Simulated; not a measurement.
# CF₆OSi: a short trajectory

Aim: follow CF₆OSi for 30 steps with a Langevin thermostat (1000 K) and see how far bonds stretch and how energy moves between motion and potential.

Computed with an electronic-structure code, Gaussian basis. Level: PBE/6-31G*.

### 1 The geometry

The geometry comes from an earlier relaxation with PBE0-D4 in a triple-zeta def2 set; it is a stationary point, not always the lowest conformer.

SMILES `FC(F)(F)O[Si](F)(F)F`, 9 atoms, charge 0, spin multiplicity 1.

Atoms are counted from 1 here; the program's logs count them from 0.

Bond lengths: F1–C2 1.326 Å, C2–F3 1.338 Å, C2–F4 1.322 Å, C2–O5 1.344 Å, O5–Si6 1.626 Å, Si6–F7 1.562 Å, Si6–F8 1.563 Å, Si6–F9 1.560 Å. Angles: F1–C2–F3 107.9°, F1–C2–F4 108.5°, F1–C2–O5 110.7°, F3–C2–F4 108.3°, F3–C2–O5 111.5°, F4–C2–O5 109.9°, C2–O5–Si6 129.7°, O5–Si6–F7 111.3°, O5–Si6–F8 111.2°, O5–Si6–F9 105.9°, F7–Si6–F8 109.0°, F7–Si6–F9 109.5°, F8–Si6–F9 109.9°.

### 2 Dynamics

Input file in.yaml:

```yaml
crystal:
  periodic: [false, false, false]
  atoms:
    - {symbol: F, position_ang: [0.998907, -1.727800, -1.085265]}
    - {symbol: C, position_ang: [0.778652, -0.421351, -1.036416]}
    - {symbol: F, position_ang: [-0.337010, -0.165233, -1.729198]}
    - {symbol: F, position_ang: [1.786685, 0.195740, -1.628828]}
    - {symbol: O, position_ang: [0.673255, -0.005584, 0.237644]}
    - {symbol: Si, position_ang: [-0.647998, 0.415891, 1.085981]}
    - {symbol: F, position_ang: [-1.265851, 1.745975, 0.547943]}
    - {symbol: F, position_ang: [-1.734163, -0.706499, 1.037005]}
    - {symbol: F, position_ang: [-0.163978, 0.622562, 2.554133]}
basis:
  gaussian: {orbitals: "6-31G*"}
hamiltonian: {xc: {name: PBE}}
md: {timestep: 1 fs, n_steps: 30, ensemble: nvt_langevin, temperature: 1000, initial_velocities: maxwell_boltzmann, friction: 0.01, seed: 60}
```

Started as:

```
$ dft run in.yaml --threads 4 --pin off --events-out ev --progress --plain --max-ram 11315MiB
```

Standard output, cut to the lines that bear on the results:

```text
Functional definition: PBE
  name "PBE"
  cite "Perdew, Burke & Ernzerhof, Phys. Rev. Lett. 77, 3865 (1996) doi:10.1103/PhysRevLett.77.3865"
  parent pbe
[...]
1260 factors; their error is unknown
[...]
mean field -27245.86472602 eV, -1001.2670607709 hartree, gradient 2.6e-5 eV, S^2 0.000000; 0 other end points of the search recorded, 0 dependent functions left out
[...]
reference -27245.86475782 eV, -1001.2670619395 hartree; 41, 41 occupied and 98, 98 virtual orbitals, 1260 factors
md step     0: t =     0.00 fs  T =   888.9 K  F+E_penalty+E_count = -27245.86472602 eV  E_kin = 1.034080 eV  (27 SCF iters)
[...]
md step     7: t =     7.00 fs  T =   476.4 K  F+E_penalty+E_count = -27245.47344343 eV  E_kin = 0.554191 eV  (29 SCF iters)
[...]
md step    14: t =    14.00 fs  T =   611.8 K  F+E_penalty+E_count = -27245.56224927 eV  E_kin = 0.711694 eV  (30 SCF iters)
[...]
md step    21: t =    21.00 fs  T =   606.5 K  F+E_penalty+E_count = -27245.32975068 eV  E_kin = 0.705578 eV  (29 SCF iters)
[...]
md step    28: t =    28.00 fs  T =   613.2 K  F+E_penalty+E_count = -27245.24393602 eV  E_kin = 0.713410 eV  (29 SCF iters)
[...]
md step    29: t =    29.00 fs  T =   729.6 K  F+E_penalty+E_count = -27245.28026543 eV  E_kin = 0.848760 eV  (30 SCF iters)
[...]
md step    30: t =    30.00 fs  T =   768.7 K  F+E_penalty+E_count = -27245.32296275 eV  E_kin = 0.894239 eV  (29 SCF iters)
Total energy: -27245.32299409 eV, -1001.2471524895 hartree
Atom 0 at     0.937343    -1.765531    -1.115569 Å, force    -0.007779    -0.180960    -1.168375 eV/Å
Atom 1 at     0.700392    -0.445864    -1.169848 Å, force     0.140185     0.392617     2.085666 eV/Å
Atom 2 at    -0.472410    -0.167017    -1.763061 Å, force    -0.441642    -0.363528     0.227661 eV/Å
Atom 3 at     1.623622     0.217910    -1.877741 Å, force     0.364439    -0.385991     0.289291 eV/Å
Atom 4 at     0.767903    -0.068986     0.204030 Å, force    -1.635836     1.015598     0.573927 eV/Å
Atom 5 at    -0.640986     0.366683     1.163148 Å, force     0.130714    -0.241409    -1.312418 eV/Å
Atom 6 at    -1.189025     1.757611     0.458469 Å, force     0.474639    -1.410140     1.282347 eV/Å
Atom 7 at    -1.796954    -0.802258     0.923071 Å, force     1.453673     1.490177     0.677356 eV/Å
Atom 8 at    -0.270752     0.551047     2.780052 Å, force    -0.478393    -0.316364    -2.655456 eV/Å
Dipole moment:    -0.012584     0.005312     0.062253 e Å
```

Wall time 52 s (4 threads of Arm Neoverse V1, shared host).

### 3 Frames and traces

Every 2 steps, with energies from the start:

```csv
time (fs),T (K),potential (meV),C2–O5 (Å)
0.0,889,0.0,1.344
2.0,847,74.2,1.327
4.0,727,218.7,1.315
6.0,538,348.6,1.312
8.0,413,408.2,1.320
10.0,403,399.0,1.341
12.0,515,344.6,1.369
14.0,612,302.5,1.403
16.0,655,304.9,1.436
18.0,665,364.6,1.464
20.0,644,473.6,1.485
22.0,551,593.8,1.501
24.0,587,661.2,1.502
26.0,487,667.2,1.491
28.0,613,620.8,1.464
30.0,769,541.8,1.426
```

Positions (Å) and forces (eV/Å) at 30.0 fs:

```xyz
9

F     0.937   -1.766   -1.116   -0.008   -0.181   -1.168
C     0.700   -0.446   -1.170    0.140    0.393    2.086
F    -0.472   -0.167   -1.763   -0.442   -0.364    0.228
F     1.624    0.218   -1.878    0.364   -0.386    0.289
O     0.768   -0.069    0.204   -1.636    1.016    0.574
Si   -0.641    0.367    1.163    0.131   -0.241   -1.312
F    -1.189    1.758    0.458    0.475   -1.410    1.282
F    -1.797   -0.802    0.923    1.454    1.490    0.677
F    -0.271    0.551    2.780   -0.478   -0.316   -2.655
```

### 4 What came out

| quantity | value |
| --- | --- |
| length | 30 steps of 1.0 fs |
| temperature, first and last frame | 889, 769 K |
| temperature, second half | mean 618 K, from 487 to 769 K |
| swing of the potential | 672 meV |
| range of C2–O5 | 1.312 to 1.504 Å |

What this shows: The temperature starts at 889 K and ranges from 383 to 889 K; in so small a system it swings widely. The first value differs from the one set because the log counts other degrees of freedom than the draw of velocities did. C2–O5 swings most, by 0.19 Å; no bond breaks. A run of 30 fs gives no averages.
